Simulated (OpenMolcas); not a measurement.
# A workflow on CH7GaSi (SMILES [CH3][GaH][SiH3]), part 3 of 3

OpenMolcas 26.06. The steps go on from the part before.

## (6) The energy along one coordinate at MC-PDFT[tPBE](2,2)/ANO-R1 (sfX2C, RICD fitting) (run 5)

Contents of step5.inp:

```
>>> EXPORT MOLCAS_PRINT=2
>>> COPY $CurrDir/step2.RasOrb $Project.RasOrb
>>> ForEach K in (1, 2, 3, 4, 5, 6, 7, 8, 9)

&GATEWAY
  Coord
  $CurrDir/point$K.xyz
  Basis
  ANO-R1
  Group
  NoSym
  RICD

&SEWARD

&RASSCF
  FileOrb
  $Project.RasOrb
  Spin
  1
  Nactel
  2 0 0
  Inactive
  28
  Ras2
  2
  OrbListing
  Nothing
  OrbAppear
  Compact

&MCPDFT
  KSDFT
  T:PBE
>>> EndDo
```

Command:

```sh
$ export MOLCAS_MEM=1860
$ pymolcas step5.inp > step5.log
```

Standard output:

```text
--- Start Module: gateway ---

                                              &GATEWAY

                       available to each process: 1.9 GB of memory, 1 thread

++    Symmetry information:
      ---------------------

                    Character Table for C1

                             E
                    a        1  x, y, xy, Rz, z, xz, Ry, yz, Rx, I
--

++    Basis set information:
      ----------------------

      Basis set label: C.ANO-R...3S2P1D.

      Electronic valence basis set:
      ------------------
      Associated Effective Charge   6.000000 au
      Associated Actual Charge      6.000000 au
      Nuclear Model: Finite nucleus - Gaussian distribution
        Gaussian exponent, Xi/bohr**(-2):  6.80775E+08

      Shell  nPrim  nBasis  Cartesian Spherical Contaminant
         s      12       3        X
         p       7       2        X
         d       3       1                 X

      Basis set label: GA.ANO-R...5S4P3D1F.

      Electronic valence basis set:
      ------------------
      Associated Effective Charge  31.000000 au
      Associated Actual Charge     31.000000 au
      Nuclear Model: Finite nucleus - Gaussian distribution
        Gaussian exponent, Xi/bohr**(-2):  2.62670E+08

      Shell  nPrim  nBasis  Cartesian Spherical Contaminant
         s      20       5        X
         p      15       4        X
         d       9       3                 X
         f       6       1                 X

      Basis set label: SI.ANO-R...4S3P1D.

      Electronic valence basis set:
      ------------------
      Associated Effective Charge  14.000000 au
      Associated Actual Charge     14.000000 au
      Nuclear Model: Finite nucleus - Gaussian distribution
        Gaussian exponent, Xi/bohr**(-2):  4.34677E+08

      Shell  nPrim  nBasis  Cartesian Spherical Contaminant
         s      16       4        X
         p      11       3        X
         d       7       1                 X

      Basis set label: H.ANO-R...2S1P.

      Electronic valence basis set:
      ------------------
      Associated Effective Charge   1.000000 au
      Associated Actual Charge      1.000000 au
      Nuclear Model: Finite nucleus - Gaussian distribution
        Gaussian exponent, Xi/bohr**(-2):  2.12482E+09

      Shell  nPrim  nBasis  Cartesian Spherical Contaminant
         s       7       2        X
         p       4       1        X
--

++    Molecular structure info:
      -------------------------

                    ************************************************
                    **** Cartesian Coordinates / bohr, angstrom ****
                    ************************************************

     Center  Label                x              y              z                     x              y              z
        1      C1              -2.171103       2.484846      -1.404605             -1.148898       1.314924      -0.743285
        2      GA2              1.012708       1.096275      -0.058175              0.535902       0.580124      -0.030785
        3      SI3              1.438274      -3.372171       0.806186              0.761102      -1.784476       0.426615
[... 6 lines of this table left out ...]
       10      H10             -0.486223      -4.184375       2.700825             -0.257298      -2.214276       1.429215

                    ***************************************
                    *    InterNuclear Distances / bohr    *
                    ***************************************

               1 C1            2 GA2           3 SI3           4 H4            5 H5            6 H6
    1 C1       0.000000
    2 GA2      3.725272        0.000000
    3 SI3      7.226330        4.571131        0.000000
    4 H4       2.059826        4.914177        7.175780        0.000000
[... 5 lines of this table left out ...]
   10 H10      8.010736        6.143627        2.820111        7.464616        9.633883        9.069873

               7 H7            8 H8            9 H9           10 H10
    7 H7       0.000000
    8 H8       8.205577        0.000000
    9 H9       7.260346        4.322119        0.000000
   10 H10      8.405496        4.303800        4.546774        0.000000

                    *******************************************
                    *    InterNuclear Distances / angstrom    *
                    *******************************************

               1 C1            2 GA2           3 SI3           4 H4            5 H5            6 H6
    1 C1       0.000000
    2 GA2      1.971329        0.000000
    3 SI3      3.824009        2.418938        0.000000
    4 H4       1.090013        2.600470        3.797259        0.000000
[... 5 lines of this table left out ...]
   10 H10      4.239099        3.251067        1.492338        3.950104        5.098031        4.799570

               7 H7            8 H8            9 H9           10 H10
    7 H7       0.000000
    8 H8       4.342204        0.000000
    9 H9       3.842010        2.287167        0.000000
   10 H10      4.447997        2.277473        2.406049        0.000000

[... 150 lines left out ...]
      Convergence after 11 iterations
[... 12 lines left out ...]
      conf/sym  11     Coeff  Weight
[... 14 lines left out ...]
      RASSCF energy for state  1                  -2273.74784219
[... 42 lines left out ...]
      Dipole Moment (debye):
[... 124 lines left out ...]
      Wave function energy weight                0.00
[... 268 lines left out ...]
      Nuclear repulsion energy =  238.58492235
[... 90 lines left out ...]
      printout of CI-coefficients larger than  0.05 for root  1
[... 9 lines left out ...]
      *                                                    Final results                                                     *
[... 19 lines left out ...]
::    RASSCF root number  1 Total energy:  -2273.75817977
[... 97 lines left out ...]
      Spin density orbitals for root   1 are written to the SPDORB.1 file
[... 117 lines left out ...]
      Total MCPDFT energy for state   1                                 -2275.82569202
[... 284 lines left out ...]
      Convergence after 10 iterations
[... 12 lines left out ...]
      conf/sym  11     Coeff  Weight
[... 14 lines left out ...]
      RASSCF energy for state  1                  -2273.75368431
[... 42 lines left out ...]
      Dipole Moment (debye):
[... 123 lines left out ...]
      Wave function energy weight                0.00
[... 266 lines left out ...]
      Nuclear repulsion energy =  237.09462710
[... 90 lines left out ...]
      printout of CI-coefficients larger than  0.05 for root  1
[... 9 lines left out ...]
      *                                                    Final results                                                     *
[... 19 lines left out ...]
::    RASSCF root number  1 Total energy:  -2273.73455207
[... 97 lines left out ...]
      Spin density orbitals for root   1 are written to the SPDORB.1 file
[... 117 lines left out ...]
      Total MCPDFT energy for state   1                                 -2275.80083723
[... 284 lines left out ...]
      Convergence after 11 iterations
[... 12 lines left out ...]
      conf/sym  11     Coeff  Weight
[... 14 lines left out ...]
      RASSCF energy for state  1                  -2273.70353398
[... 42 lines left out ...]
      Dipole Moment (debye):
[... 123 lines left out ...]
      Wave function energy weight                0.00
[... 266 lines left out ...]
      Nuclear repulsion energy =  235.27152485
[... 90 lines left out ...]
      printout of CI-coefficients larger than  0.05 for root  1
[... 9 lines left out ...]
      *                                                    Final results                                                     *
[... 19 lines left out ...]
::    RASSCF root number  1 Total energy:  -2273.67026251
[... 97 lines left out ...]
      Spin density orbitals for root   1 are written to the SPDORB.1 file
[... 117 lines left out ...]
      Total MCPDFT energy for state   1                                 -2275.73209735
[... 284 lines left out ...]
      Convergence after 13 iterations
[... 12 lines left out ...]
      conf/sym  11     Coeff  Weight
[... 14 lines left out ...]
      RASSCF energy for state  1                  -2273.64481953
[... 42 lines left out ...]
      Dipole Moment (debye):
[... 124 lines left out ...]
      Wave function energy weight                0.00
[... 266 lines left out ...]
      Nuclear repulsion energy =  233.48029494
[... 90 lines left out ...]
      printout of CI-coefficients larger than  0.05 for root  1
[... 9 lines left out ...]
      *                                                    Final results                                                     *
[... 19 lines left out ...]
::    RASSCF root number  1 Total energy:  -2273.63070414
[... 97 lines left out ...]
      Spin density orbitals for root   1 are written to the SPDORB.1 file
[... 117 lines left out ...]
      Total MCPDFT energy for state   1                                 -2275.68664569
[... 284 lines left out ...]
      Convergence after 11 iterations
[... 12 lines left out ...]
      conf/sym  11     Coeff  Weight
[... 14 lines left out ...]
      RASSCF energy for state  1                  -2273.62615686
[... 42 lines left out ...]
      Dipole Moment (debye):
[... 40 lines left out ...]
      NBO located      0.928 non-bonded electrons on atom C1
      NBO located      1.011 non-bonded electrons on atom GA2
      NBO located      1.005 non-bonded electrons on atom GA2
      NBO located      0.996 non-bonded electrons on atom GA2
      NBO located      1.002 non-bonded electrons on atom GA2
      NBO located      0.998 non-bonded electrons on atom GA2
      NBO located      0.998 non-bonded electrons on atom GA2
      NBO located      1.001 non-bonded electrons on atom GA2
      NBO located      1.000 non-bonded electrons on atom GA2
      NBO located      1.000 non-bonded electrons on atom GA2
      NBO located      1.000 non-bonded electrons on atom GA2
      NBO located      1.000 non-bonded electrons on atom GA2
      NBO located      1.000 non-bonded electrons on atom GA2
      NBO located      1.000 non-bonded electrons on atom GA2
      NBO located      1.000 non-bonded electrons on atom GA2
      NBO located      0.988 non-bonded electrons on atom SI3
      NBO located      0.999 non-bonded electrons on atom SI3
      NBO located      1.000 non-bonded electrons on atom SI3
      NBO located      1.000 non-bonded electrons on atom SI3
      NBO located      1.000 non-bonded electrons on atom SI3
      The remaining    9.330 electrons are to be considered as diffuse
--

--

      Average orbitals are written to the RASORB file
      Natural orbitals for root   1 are written to the RASORB.1 file
      Spin density orbitals for root   1 are written to the SPDORB.1 file

--- Stop Module: rasscf /rc=_RC_ALL_IS_WELL_ ---
--- Module rasscf spent 8 seconds ---

--- Start Module: mcpdft ---

                                              &MCPDFT

                       available to each process: 1.9 GB of memory, 1 thread

 ###############################################################################
 ###    WARNING: Deprecation warning: KSDF should be replaced                ###
 ###    with FUNC keyword                                                    ###
 ###############################################################################

++    Wave function specifications:
      -----------------------------

      Number of closed shell electrons          56
      Number of electrons in active shells       2
      Max number of holes in RAS1 space          0
      Max nr of electrons in RAS3 space          0
      Number of inactive orbitals               28
      Number of active orbitals                  2
      Number of secondary orbitals              76
      Spin quantum number                      0.0
      State symmetry                             1
      Number of CSFs                             3
      Number of RASSCF root(s) available         1
--

++    Orbital specifications:
      -----------------------

      Symmetry species                           1
                                                 a
      Frozen orbitals                            0
      Inactive orbitals                         28
      Active orbitals                            2
      RAS1 orbitals                              0
      RAS2 orbitals                              2
      RAS3 orbitals                              0
      Secondary orbitals                        76
      Deleted orbitals                           0
      Number of basis functions                106
--

++    MCPDFT specifications:
      ----------------------

      Cholesky decomposition                     On
      Type of calculation                        MC-PDFT
      On-Top Functional                          T:PBE
      Exchange scaling factor                    1.00
      Correlation scaling factor                 1.00
      Wave function energy weight                0.00
--

      Numerical integration parameters
      --------------------------------
      Radial quadrature type:                         MHL
      Size of radial grid:                            75
      Lebedev angular grid:                           29
      Angular grid pruned with the crowding factor:  3.00E+00
                                 and fading factor:  6.00E+00
      Screening threshold for integral computation:   1.00E-11
      Radial quadrature accuracy:                     1.00E-25
      Maximum batch size:                             128
      AO values are stored on disk

++    DFT functional specifications:
      ------------------------------
      Using Libxc version: 6.2.2
      Please cite the following reference:
      S. Lehtola, C. Steigemann, M. J.T. Oliveira, and M. A.L. Marques.,  SoftwareX 7, 1–5 (2018) doi:10.1016/j.softx.2017.11.002

      * Perdew, Burke & Ernzerhof
        - J. P. Perdew, K. Burke, and M. Ernzerhof.,  Phys. Rev. Lett. 77, 3865 (1996) doi:10.1103/PhysRevLett.77.3865
        - J. P. Perdew, K. Burke, and M. Ernzerhof.,  Phys. Rev. Lett. 78, 1396 (1997) doi:10.1103/PhysRevLett.78.1396
      * Perdew, Burke & Ernzerhof
        - J. P. Perdew, K. Burke, and M. Ernzerhof.,  Phys. Rev. Lett. 77, 3865 (1996) doi:10.1103/PhysRevLett.77.3865
        - J. P. Perdew, K. Burke, and M. Ernzerhof.,  Phys. Rev. Lett. 78, 1396 (1997) doi:10.1103/PhysRevLett.78.1396
--
   File JOBOLD not found -- use JOBIPH.
      The MO-coefficients are taken from the file:
      JOBIPH
 Reference MC-SCF energies taken from JOBIPH

++    MC-PDFT RESULTS, STATE 0001
      ---------------------------

      MCSCF reference energy                                            -2273.62615686

      Integrated total density:                                                 58.000
      Integrated alpha density before functional transformation:                29.000
      Integrated  beta density before functional transformation:                29.000
      Integrated alpha density  after functional transformation:                29.977
      Integrated  beta density  after functional transformation:                28.023
      Integrated alpha tau     before functional transformation:                 0.000
      Integrated  beta tau     before functional transformation:                 0.000
      Integrated alpha tau      after functional transformation:                 0.000
      Integrated  beta tau      after functional transformation:                 0.000
      NOTE:
      Densities after transformation are intermediate quantities
      and should not be interpreted as real spin densities

      Exchange energy scaling factor                                          1.000000
      Correlation energy scaling factor                                       1.000000

      Integrated alpha exchange energy                                      -51.482706
      Integrated beta  exchange energy                                      -50.847193
      Integrated  correlation   energy                                       -2.359039

      Nuclear Repulsion energy                                            232.46023881
      CASSCF contribution energy                                        -2170.99340046
      On-top energy                                                      -104.68893715

      Total MCPDFT energy for state   1                                 -2275.68233760
--

::    MCPDFT root number  1 Total energy:  -2275.68233760

--- Stop Module: mcpdft /rc=_RC_ALL_IS_WELL_ ---
--- Module mcpdft spent 2 seconds ---

>>> END FOREACH

.##################.
.# Happy landing! #.
.##################.

    Timing: Wall=206.51 User=195.08 System=11.24
```

Run time: 3.5 min. Hardware: 1 thread of Intel Xeon Platinum 8259CL at 2.50GHz (Skylake/Cascade Lake), shared host; peak memory 0.16 GiB.

The scan, from its lowest point:

| H8–Si3 (Å) | energy (kJ/mol) |
| --- | --- |
| 1.343 | 25.9 |
| 1.492 | 0.0 |
| 1.642 | 12.9 |
| 1.866 | 65.3 |
| 2.164 | 151.1 |
| 2.537 | 245.7 |
| 2.985 | 321.6 |
| 3.582 | 365.1 |
| 4.477 | 376.4 |

## (7) Outcome

What follows sums up all 3 parts.

| quantity | value |
| --- | --- |
| run 1, HF/ANO-R0: total energy | -2273.10810 Eh |
| run 1, HF/ANO-R0: dipole moment | 2.02 D |
| run 1, HF/ANO-R0: HOMO energy | -11.77 eV |
| run 1, HF/ANO-R0: LUMO energy | -0.59 eV |
| run 1, HF/ANO-R0: HOMO–LUMO gap | 11.18 eV |
| run 2, CASSCF(2,2)/ANO-R1: total energy | -2273.75818 Eh |
| run 2, CASSCF(2,2)/ANO-R1: dipole moment (CASSCF density) | 0.78 D |
| run 3, CASPT2(2,2)/ANO-R1: lowest energy of the scan | -2274.47126 Eh |
| run 4, SC-NEVPT2(2,2)/ANO-R1: lowest energy of the scan | -2274.46704 Eh |
| run 5, MC-PDFT[tPBE](2,2)/ANO-R1: lowest energy of the scan | -2275.82569 Eh |

What this shows: Mulliken charges (run 1, HF/ANO-R0) run from -1.05 on C1 to +0.84 on Ga2. Mulliken charges (run 2, CASSCF(2,2)/ANO-R1) run from -0.45 on C1 to +0.63 on Ga2.
